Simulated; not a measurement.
# W: a line through a two-coordinate scan

How does the energy of W (Im-3m, No. 229; 1 atom in the cell) vary with equal engineering shear yz, xz and xy, at equal normal strain along x, y and z = 1 %?

The COD cell was measured well above room temperature, so it is larger than a cold one.

Program: an electronic-structure code. Level of theory: DFT PBE, scalar-relativistic, plane waves, PAW. These are calculated values, not measurements.

16 further runs of the same task are left out: 16 set aside as unsound or not needed.

## (1) The starting structure

It takes space group Im-3m (No. 229, cubic). The conventional cell has a = 3.184 Å, b = 3.184 Å, c = 3.184 Å, α = 90.00°, β = 90.00°, γ = 90.00°. W (site symmetry m-3m) has 8 W at 2.76 Å as nearest neighbours.

Coordinates:

```
CELL_PARAMETERS angstrom
-1.59185 1.59185 1.59185
1.59185 -1.59185 1.59185
1.59185 1.59185 -1.59185
ATOMIC_POSITIONS crystal
W 0.00000 0.00000 0.00000
```

It is the result of an earlier relaxation at this level (volume 16.13 Å³/atom; gap on the mesh: none (metal)).

## (2) Plan of the line

The energy is mapped over two homogeneous strains (x along [1 0 0], y along [0 1 0], z along [0 0 1] of the conventional cell).

- equal engineering shear yz, xz and xy: 7 values from −7.00 to 7.00 %
- equal normal strain along x, y and z: 7 values from −3 to 3 %

Nothing else is relaxed (symmetry fixes all fractional coordinates). Energies count from the relaxed crystal. Points are written as (first, second).

## (3) Point (−7.00 %, 1 %)

File input.yaml:

```yaml
crystal:
  lattice:
    - [-1.7191975517, 1.6077680807, 1.6077680807]
    - [1.6077680807, -1.7191975517, 1.6077680807]
    - [1.6077680807, 1.6077680807, -1.7191975517]
  atoms:
    - { symbol: W, position: [0.0, 0.0, 0.0] }
basis:
  ecutwfc: 420
kpoints:
  mp_grid: { grid: [20, 20, 20] }
hamiltonian:
  xc: pbe
  pseudopotentials: { kind: paw, paw: { folder: soft_1 } }
scf:
  occupations: { method: gaussian, width: 0.15 }
output:
  forces: true
  stress: true
  eigenvalues: true
```

Run with:

```bash
> dft run input.yaml --threads 1 --pin off --max-ram 2048MiB --backend cpu --events-out ev --progress --plain --runs-dir out
```

Log:

```text
Warning: RAYON_NUM_THREADS=1 ignored (pool sized by the plan → 1); use --threads N
Engine: dft, aarch64-unknown-linux-gnu
Pseudopotentials: kind: paw
Pseudopotential: W, paw, valence charge 14, recommended cutoff 420 eV (normal), <dir>
Functional definition: PBE
  parameter kappa = 0.804
  parameter beta = 0.06672455060314922
  exchange = pbe_x(kappa = kappa, mu = beta*pi^2/3)
  correlation = pbe_c(beta = beta)
Crystal: 1 atoms, lattice volume = 16.563 Å³
Basis set: ecut = 420 eV, 321 PW (Γ), exchange–correlation on 40×40×40 points (8 copies of the dense FFT grid, shifted against one another)
Bands: 11, of which v1, the nominal top of the filled ones, is band 7 counted from 1 (6 counted from 0)
Symmetry: 12 space group operations
Space group: R-3m (ITA 166), of the structure as read, at distance tolerance 2.5e-5 Å
k-points: 781 of 8000
Non-local potential: W, projectors of the file, l = 0: 3, l = 1: 2, l = 2: 2, l = 3: 1
PAW form: soft (Blöchl's): semilocal exchange-correlation on the pseudo side does not see the compensation charge
PAW one-centre angular grid: W, 590 points (default); XC on 64 Gauss nodes
Initial density: superposition of atomic densities (chi_scale 0.1, normalization cell)
Initial wavefunctions: pseudopotential atomic-orbital guess
Functional: x = pbe(κ = 0.804, μ = 0.2195149727645171), c = pbe(β = 0.06672455060314922)
SCF iter   1: F=—  HF=-10385.995264 eV  |F-HF|=—  |Δ(HF+E_count)|=         —  Δρ=6.27e-2  dr2=5.66e-1  ethr=3.10e-3  ⟨swp⟩=5.1  Hψ=45103  notcnv=0
preconditioner: auto → none  [metal: Δε(μ)=0.009 eV  Ē_g=8.856 eV  σ=0.150 eV  W_gap=0.03  n_scr=0 (ndim 8)  ℏωp=22.3 eV  f_vac=0.000  D(μ)=0.38/eV (n_scr^D=0)]
SCF iter   2: F=—  HF=-10385.801128 eV  |F-HF|=—  |Δ(HF+E_count)|=   1.94e-1  Δρ=2.28e-2  dr2=3.84e-2  ethr=3.10e-3  ⟨swp⟩=2.9  Hψ=21604  notcnv=0  defer=35
SCF iter   3: F=—  HF=-10385.794877 eV  |F-HF|=—  |Δ(HF+E_count)|=   6.25e-3  Δρ=6.75e-3  dr2=2.38e-3  ethr=2.75e-4  ⟨swp⟩=1.5  Hψ=9601  notcnv=0  defer=35
SCF iter   4: F=—  HF=-10385.794811 eV  |F-HF|=—  |Δ(HF+E_count)|=   6.62e-5  Δρ=3.50e-4  dr2=6.41e-6  ethr=1.70e-5  ⟨swp⟩=1.0  Hψ=8556  notcnv=0  defer=35
SCF iter   5: F=—  HF=-10385.794814 eV  |F-HF|=—  |Δ(HF+E_count)|=   3.34e-6  Δρ=8.53e-5  dr2=2.56e-7  ethr=4.58e-8  ⟨swp⟩=2.2  Hψ=13790  notcnv=0  defer=35
SCF iter   6: F=-10385.794814 eV  HF=-10385.794814 eV  |F-HF|=2.91e-9  |Δ(HF+E_count)|=   8.73e-8  Δρ=5.96e-6  dr2=3.94e-9  ethr=7.14e-10  ⟨swp⟩=5.1  Hψ=37564  notcnv=0
SCF 1 converged in 6 iterations: F = -10385.794814 eV  dr2 = 3.94e-9
SCF converged after 6 iterations
Free energy (F): -10385.794814 eV
Harris-Foulkes:  -10385.794814 eV  (|F-HF|=2.91e-9)
Internal energy: -10385.790203 eV  (E = F + TS)
E sigma→0 (E₀):  -10385.792509 eV
Entropy (-TS):   -0.004612 eV (-4.612 meV/atom)
Fermi energy:    21.389967 eV
--- Per-component energies (eV) ---
  E_band       = -99.159371
  E_kinetic    = 420.085620
  E_local      = -577.642358  (includes V_loc(G=0)·N_el)
  E_nonlocal   = -25.425111
  E_hartree    = 238.337648
  E_xc         = -267.097631
  E_vxc        = -230.548930  (∫ρ·V_xc dr)
  E_paw        = -8577.721155  (= ΣΔE_a)
  E_vpaw       = -162.305390  (= ΣTr[D̂ρ^β])
  E_aug_tail   = 0.000154  (compensation charges beyond the density's cutoff)
  E_ewald      = -1596.327370
  E_smearing   = -0.004612  (= −TS)
  E_closure    = 0.000000  (closes the sum)
  Σ components = -10385.794814   (vs F -10385.794814, Δ=0.00e0)
--- Forces (eV/Å), atoms counted from 1 ---
  atom   1  W     -0.00000000    -0.00000000    -0.00000000
  max |Σ_I F_I| component: 8.22e-33 eV/Å
--- Stress (GPa, compression-positive) ---
       -4.620034      12.115501      12.115501
       12.115501      -4.620034      12.115501
       12.115501      12.115501      -4.620034
  P = ⅓ Tr σ = -4.6200 GPa (-46.200 kbar)
--- Band table (eV; the first three rows and the last of 781) ---
  k-point 0: bands = ["-52.8618", "-16.5953", "-16.5953", "-16.2097", "11.9524", "18.9579", "20.4893", "20.4893", "23.8586", "23.8586", "34.5220"]
  k-point 1: bands = ["-52.8579", "-16.6062", "-16.5941", "-16.2497", "12.0790", "19.0679", "20.4274", "20.5429", "23.6540", "23.8019", "34.6580"]
  k-point 2: bands = ["-52.8463", "-16.6401", "-16.5905", "-16.3618", "12.4472", "19.3745", "20.2475", "20.7074", "23.1464", "23.6597", "35.0369"]
  k-point 780: bands = ["-52.6407", "-17.6163", "-17.1446", "-17.1446", "15.8179", "15.8179", "25.4650", "25.4650", "27.4175", "28.9491", "28.9491"]
```

Wall time 6.1 s (1 thread of Arm Neoverse V2, shared host); peak memory 0.4 GiB.

That is 132 meV/atom from the zero.

## (4) Variant: ecutwfc 500 eV, mp_grid.grid [25, 25, 25], mp_grid.shift [0.5, 0.5, 0.5]

Changes to input.yaml since step 3:

```diff
@@ -8,5 +8,5 @@
 basis:
-  ecutwfc: 420
+  ecutwfc: "500 eV"
 kpoints:
-  mp_grid: { grid: [20, 20, 20] }
+  mp_grid: { grid: [25, 25, 25], shift: [0.5, 0.5, 0.5] }
 hamiltonian:
@@ -18,3 +18,3 @@
   forces: true
+  eigenvalues: true
   stress: true
-  eigenvalues: true
```

Run with:

```bash
> dft run input.yaml --threads 1 --pin off --max-ram 2048MiB --backend cpu --events-out ev --progress --plain --runs-dir out
```

Log:

```text
Warning: RAYON_NUM_THREADS=1 ignored (pool sized by the plan → 1); use --threads N
Engine: dft, aarch64-unknown-linux-gnu
Pseudopotentials: kind: paw
Pseudopotential: W, paw, valence charge 14, recommended cutoff 420 eV (normal), <dir>
Functional definition: PBE
  parameter kappa = 0.804
  parameter beta = 0.06672455060314922
  exchange = pbe_x(kappa = kappa, mu = beta*pi^2/3)
  correlation = pbe_c(beta = beta)
Crystal: 1 atoms, lattice volume = 16.563 Å³
Basis set: ecut = 500 eV, 417 PW (Γ), exchange–correlation on 48×48×48 points (8 copies of the dense FFT grid, shifted against one another)
Bands: 11, of which v1, the nominal top of the filled ones, is band 7 counted from 1 (6 counted from 0)
Symmetry: 12 space group operations
Space group: R-3m (ITA 166), of the structure as read, at distance tolerance 2.5e-5 Å
k-points: 1469 of 15625
Non-local potential: W, projectors of the file, l = 0: 3, l = 1: 2, l = 2: 2, l = 3: 1
PAW form: soft (Blöchl's): semilocal exchange-correlation on the pseudo side does not see the compensation charge
PAW one-centre angular grid: W, 590 points (default); XC on 64 Gauss nodes
Initial density: superposition of atomic densities (chi_scale 0.1, normalization cell)
Initial wavefunctions: pseudopotential atomic-orbital guess
Functional: x = pbe(κ = 0.804, μ = 0.2195149727645171), c = pbe(β = 0.06672455060314922)
SCF iter   1: F=—  HF=-10385.994866 eV  |F-HF|=—  |Δ(HF+E_count)|=         —  Δρ=6.27e-2  dr2=5.66e-1  ethr=3.10e-3  ⟨swp⟩=5.0  Hψ=84955  notcnv=0
preconditioner: auto → none  [metal: Δε(μ)=0.001 eV  Ē_g=8.855 eV  σ=0.150 eV  W_gap=0.00  n_scr=0 (ndim 8)  ℏωp=22.3 eV  f_vac=0.000  D(μ)=0.39/eV (n_scr^D=0)]
SCF iter   2: F=—  HF=-10385.800942 eV  |F-HF|=—  |Δ(HF+E_count)|=   1.94e-1  Δρ=2.28e-2  dr2=3.83e-2  ethr=3.10e-3  ⟨swp⟩=2.9  Hψ=40667  notcnv=0  defer=63
SCF iter   3: F=—  HF=-10385.794900 eV  |F-HF|=—  |Δ(HF+E_count)|=   6.04e-3  Δρ=6.76e-3  dr2=2.38e-3  ethr=2.74e-4  ⟨swp⟩=1.5  Hψ=18277  notcnv=0  defer=63
SCF iter   4: F=—  HF=-10385.794856 eV  |F-HF|=—  |Δ(HF+E_count)|=   4.39e-5  Δρ=3.94e-4  dr2=9.60e-6  ethr=1.70e-5  ⟨swp⟩=1.0  Hψ=16096  notcnv=0  defer=63
SCF iter   5: F=—  HF=-10385.794857 eV  |F-HF|=—  |Δ(HF+E_count)|=   1.01e-6  Δρ=9.93e-5  dr2=3.20e-7  ethr=6.86e-8  ⟨swp⟩=2.8  Hψ=26964  notcnv=0  defer=63
SCF iter   6: F=-10385.794857 eV  HF=-10385.794857 eV  |F-HF|=2.63e-9  |Δ(HF+E_count)|=   1.25e-7  Δρ=6.08e-6  dr2=3.57e-9  ethr=7.14e-10  ⟨swp⟩=5.1  Hψ=70961  notcnv=0
SCF 1 converged in 6 iterations: F = -10385.794857 eV  dr2 = 3.57e-9
SCF converged after 6 iterations
Free energy (F): -10385.794857 eV
Harris-Foulkes:  -10385.794857 eV  (|F-HF|=2.63e-9)
Internal energy: -10385.789796 eV  (E = F + TS)
E sigma→0 (E₀):  -10385.792326 eV
Entropy (-TS):   -0.005061 eV (-5.061 meV/atom)
Fermi energy:    21.371770 eV
--- Per-component energies (eV) ---
  E_band       = -99.165228
  E_kinetic    = 420.092638
  E_local      = -577.642916  (includes V_loc(G=0)·N_el)
  E_nonlocal   = -25.432797
  E_hartree    = 238.332071
  E_xc         = -267.099748
  E_vxc        = -230.552437  (∫ρ·V_xc dr)
  E_paw        = -8577.711737  (= ΣΔE_a)
  E_vpaw       = -162.295171  (= ΣTr[D̂ρ^β])
  E_aug_tail   = 0.000064  (compensation charges beyond the density's cutoff)
  E_ewald      = -1596.327370
  E_smearing   = -0.005061  (= −TS)
  E_closure    = 0.000000  (closes the sum)
  Σ components = -10385.794857   (vs F -10385.794857, Δ=0.00e0)
--- Forces (eV/Å), atoms counted from 1 ---
  atom   1  W      0.00000000     0.00000000     0.00000000
  max |Σ_I F_I| component: 5.14e-33 eV/Å
--- Stress (GPa, compression-positive) ---
       -4.654444      12.119336      12.119336
       12.119336      -4.654444      12.119336
       12.119336      12.119336      -4.654444
  P = ⅓ Tr σ = -4.6544 GPa (-46.544 kbar)
--- Band table (eV; the first three rows and the last of 1469) ---
  k-point 0: bands = ["-52.8583", "-16.5948", "-16.5948", "-16.2683", "12.0830", "19.1301", "20.4789", "20.4789", "23.6793", "23.6793", "34.5998"]
  k-point 1: bands = ["-52.8497", "-16.6044", "-16.5910", "-16.3645", "12.3315", "19.4299", "20.3883", "20.5151", "23.2895", "23.5261", "34.7889"]
  k-point 2: bands = ["-52.8368", "-16.6333", "-16.5860", "-16.4939", "12.7193", "19.8261", "20.2096", "20.6167", "22.8242", "23.3778", "35.1256"]
  k-point 1468: bands = ["-52.6419", "-17.6185", "-17.1443", "-17.1443", "15.8177", "15.8177", "25.4657", "25.4657", "27.4166", "28.9490", "28.9490"]
```

It took 15 s on 1 thread of Arm Neoverse V2, shared host; peak memory 0.59 GiB.

```
    run     ending  energy change  pressure (GPa)  gap (eV)  force (eV/Å)  cycles   time
 step 3  converged              0            -4.6      0.00          0.00       6  6.1 s
variant  converged   0.0 meV/atom            -4.7      0.00          0.00       6   15 s
```

Changing the cutoff and k-point mesh leaves the energy as it was (0.0 meV/atom). Cost: 15 s against 6.1 s.

## (5) The run at (−4.67 %, 1 %)

Changes to input.yaml since step 3:

```diff
@@ -2,5 +2,5 @@
   lattice:
-    - [-1.7191975517, 1.6077680807, 1.6077680807]
-    - [1.6077680807, -1.7191975517, 1.6077680807]
-    - [1.6077680807, 1.6077680807, -1.7191975517]
+    - [-1.6821074564, 1.6077680807, 1.6077680807]
+    - [1.6077680807, -1.6821074564, 1.6077680807]
+    - [1.6077680807, 1.6077680807, -1.6821074564]
   atoms:
```

Run with:

```bash
> dft run input.yaml --threads 1 --pin off --max-ram 2048MiB --backend cpu --events-out ev --progress --plain --runs-dir out
```

Log:

```text
[... 28 lines left out ...]
SCF 1 converged in 6 iterations: F = -10385.864670 eV  dr2 = 3.15e-9
SCF converged after 6 iterations
Free energy (F): -10385.864670 eV
Harris-Foulkes:  -10385.864670 eV  (|F-HF|=2.36e-9)
Internal energy: -10385.860470 eV  (E = F + TS)
E sigma→0 (E₀):  -10385.862570 eV
Entropy (-TS):   -0.004200 eV (-4.200 meV/atom)
Fermi energy:    21.309240 eV
--- Per-component energies (eV) ---
  E_band       = -99.813226
  E_kinetic    = 419.621116
  E_local      = -575.728651  (includes V_loc(G=0)·N_el)
  E_nonlocal   = -25.500528
  E_hartree    = 237.212027
  E_xc         = -266.990746
  E_vxc        = -230.408401  (∫ρ·V_xc dr)
  E_paw        = -8577.658699  (= ΣΔE_a)
  E_vpaw       = -162.222239  (= ΣTr[D̂ρ^β])
  E_aug_tail   = 0.000152  (compensation charges beyond the density's cutoff)
  E_ewald      = -1596.815139
  E_smearing   = -0.004200  (= −TS)
  E_closure    = 0.000000  (closes the sum)
  Σ components = -10385.864670   (vs F -10385.864670, Δ=0.00e0)
--- Forces (eV/Å), atoms counted from 1 ---
  atom   1  W     -0.00000000     0.00000000     0.00000000
  max |Σ_I F_I| component: 5.75e-32 eV/Å
--- Stress (GPa, compression-positive) ---
       -6.835758       7.277966       7.277966
        7.277966      -6.835758       7.277966
        7.277966       7.277966      -6.835758
  P = ⅓ Tr σ = -6.8358 GPa (-68.358 kbar)
--- Band table (eV; the first three rows and the last of 781) ---
  k-point 0: bands = ["-52.9158", "-16.6168", "-16.6168", "-16.3792", "11.9027", "19.3224", "20.3944", "20.3944", "23.5882", "23.5882", "34.8624"]
  k-point 1: bands = ["-52.9125", "-16.6296", "-16.6162", "-16.4116", "12.0249", "19.4160", "20.3251", "20.4400", "23.4190", "23.5603", "34.9954"]
  k-point 2: bands = ["-52.9027", "-16.6714", "-16.6144", "-16.5000", "12.3809", "19.6565", "20.1275", "20.5934", "23.0081", "23.4920", "35.3573"]
  k-point 780: bands = ["-52.7128", "-17.5255", "-17.2472", "-17.2472", "15.7947", "15.7947", "25.6351", "25.6351", "26.9991", "28.9583", "28.9583"]
```

Wall time 6.5 s (1 thread of Arm Neoverse V2, shared host); peak memory 0.4 GiB.

That is 62 meV/atom from the zero.

## (6) The run at (−2.33 %, 1 %)

Changes to input.yaml since step 5:

```diff
@@ -2,5 +2,5 @@
   lattice:
-    - [-1.6821074564, 1.6077680807, 1.6077680807]
-    - [1.6077680807, -1.6821074564, 1.6077680807]
-    - [1.6077680807, 1.6077680807, -1.6821074564]
+    - [-1.6448581761, 1.6077680807, 1.6077680807]
+    - [1.6077680807, -1.6448581761, 1.6077680807]
+    - [1.6077680807, 1.6077680807, -1.6448581761]
   atoms:
```

Run with:

```bash
> dft run input.yaml --threads 1 --pin off --max-ram 2048MiB --backend cpu --events-out ev --progress --plain --runs-dir out
```

Log:

```text
[... 28 lines left out ...]
SCF 1 converged in 6 iterations: F = -10385.902204 eV  dr2 = 1.89e-9
SCF converged after 6 iterations
Free energy (F): -10385.902204 eV
Harris-Foulkes:  -10385.902204 eV  (|F-HF|=1.38e-9)
Internal energy: -10385.898208 eV  (E = F + TS)
E sigma→0 (E₀):  -10385.900206 eV
Entropy (-TS):   -0.003996 eV (-3.996 meV/atom)
Fermi energy:    21.276816 eV
--- Per-component energies (eV) ---
  E_band       = -100.202340
  E_kinetic    = 419.359910
  E_local      = -574.713084  (includes V_loc(G=0)·N_el)
  E_nonlocal   = -25.540372
  E_hartree    = 236.596500
  E_xc         = -266.929061
  E_vxc        = -230.327430  (∫ρ·V_xc dr)
  E_paw        = -8577.623854  (= ΣΔE_a)
  E_vpaw       = -162.175401  (= ΣTr[D̂ρ^β])
  E_aug_tail   = 0.000150  (compensation charges beyond the density's cutoff)
  E_ewald      = -1597.048397
  E_smearing   = -0.003996  (= −TS)
  E_closure    = 0.000000  (closes the sum)
  Σ components = -10385.902204   (vs F -10385.902204, Δ=0.00e0)
--- Forces (eV/Å), atoms counted from 1 ---
  atom   1  W     -0.00000000     0.00000000    -0.00000000
  max |Σ_I F_I| component: 4.11e-33 eV/Å
--- Stress (GPa, compression-positive) ---
       -8.113925       3.333419       3.333419
        3.333419      -8.113925       3.333419
        3.333419       3.333419      -8.113925
  P = ⅓ Tr σ = -8.1139 GPa (-81.139 kbar)
--- Band table (eV; the first three rows and the last of 781) ---
  k-point 0: bands = ["-52.9481", "-16.6154", "-16.6154", "-16.5060", "11.8736", "19.6964", "20.2558", "20.2558", "23.4317", "23.4317", "35.2335"]
  k-point 1: bands = ["-52.9452", "-16.6303", "-16.6152", "-16.5321", "11.9920", "19.7727", "20.1841", "20.2955", "23.2943", "23.4231", "35.3624"]
  k-point 2: bands = ["-52.9367", "-16.6857", "-16.6147", "-16.5953", "12.3371", "19.9131", "19.9819", "20.4794", "22.9690", "23.4045", "35.6951"]
  k-point 780: bands = ["-52.7547", "-17.4455", "-17.3219", "-17.3219", "15.7792", "15.7792", "25.8375", "25.8375", "26.5451", "29.0135", "29.0135"]
```

Run time: 6.5 s. Hardware: 1 thread of Arm Neoverse V2, shared host; peak memory 0.4 GiB.

On the map this point reads 25 meV/atom.

## (7) Point (0.00 %, 1 %)

Changes to input.yaml since step 6:

```diff
@@ -2,5 +2,5 @@
   lattice:
-    - [-1.6448581761, 1.6077680807, 1.6077680807]
-    - [1.6077680807, -1.6448581761, 1.6077680807]
-    - [1.6077680807, 1.6077680807, -1.6448581761]
+    - [-1.6077680807, 1.6077680807, 1.6077680807]
+    - [1.6077680807, -1.6077680807, 1.6077680807]
+    - [1.6077680807, 1.6077680807, -1.6077680807]
   atoms:
```

Run with:

```bash
> dft run input.yaml --threads 1 --pin off --max-ram 2048MiB --backend cpu --events-out ev --progress --plain --runs-dir out
```

Log:

```text
[... 28 lines left out ...]
SCF 1 converged in 6 iterations: F = -10385.913587 eV  dr2 = 1.26e-9
SCF converged after 6 iterations
Free energy (F): -10385.913587 eV
Harris-Foulkes:  -10385.913587 eV  (|F-HF|=9.48e-10)
Internal energy: -10385.909717 eV  (E = F + TS)
E sigma→0 (E₀):  -10385.911652 eV
Entropy (-TS):   -0.003871 eV (-3.871 meV/atom)
Fermi energy:    21.283402 eV
--- Per-component energies (eV) ---
  E_band       = -100.323738
  E_kinetic    = 419.281612
  E_local      = -574.426973  (includes V_loc(G=0)·N_el)
  E_nonlocal   = -25.550136
  E_hartree    = 236.416986
  E_xc         = -266.909716
  E_vxc        = -230.302204  (∫ρ·V_xc dr)
  E_paw        = -8577.613242  (= ΣΔE_a)
  E_vpaw       = -162.161124  (= ΣTr[D̂ρ^β])
  E_aug_tail   = 0.000149  (compensation charges beyond the density's cutoff)
  E_ewald      = -1597.108397
  E_smearing   = -0.003871  (= −TS)
  E_closure    = 0.000000  (closes the sum)
  Σ components = -10385.913587   (vs F -10385.913587, Δ=0.00e0)
--- Forces (eV/Å), atoms counted from 1 ---
  atom   1  W     -0.00000000     0.00000000     0.00000000
  max |Σ_I F_I| component: 5.96e-32 eV/Å
--- Stress (GPa, compression-positive) ---
       -8.547012      -0.000000       0.000000
       -0.000000      -8.547012       0.000000
       -0.000000      -0.000000      -8.547012
  P = ⅓ Tr σ = -8.5470 GPa (-85.470 kbar)
--- Band table (eV; the first three rows and the last of 256) ---
  k-point 0: bands = ["-52.9580", "-16.5916", "-16.5916", "-16.5916", "11.8642", "20.0787", "20.0787", "20.0787", "23.3831", "23.3831", "35.6319"]
  k-point 1: bands = ["-52.9554", "-16.6206", "-16.6008", "-16.5917", "11.9793", "20.0099", "20.0645", "20.1890", "23.2724", "23.3845", "35.7281"]
  k-point 2: bands = ["-52.9477", "-16.7043", "-16.6273", "-16.5920", "12.3148", "19.8162", "20.0044", "20.5169", "23.0164", "23.3927", "35.9767"]
  k-point 255: bands = ["-52.7674", "-17.3701", "-17.3701", "-17.3701", "15.7738", "15.7738", "26.0681", "26.0681", "26.0681", "29.1127", "29.1127"]
```

It took 2 s on 1 thread of Arm Neoverse V2, shared host; peak memory 0.31 GiB.

That is 13 meV/atom from the zero.

(Continued in part 2 of 2.)
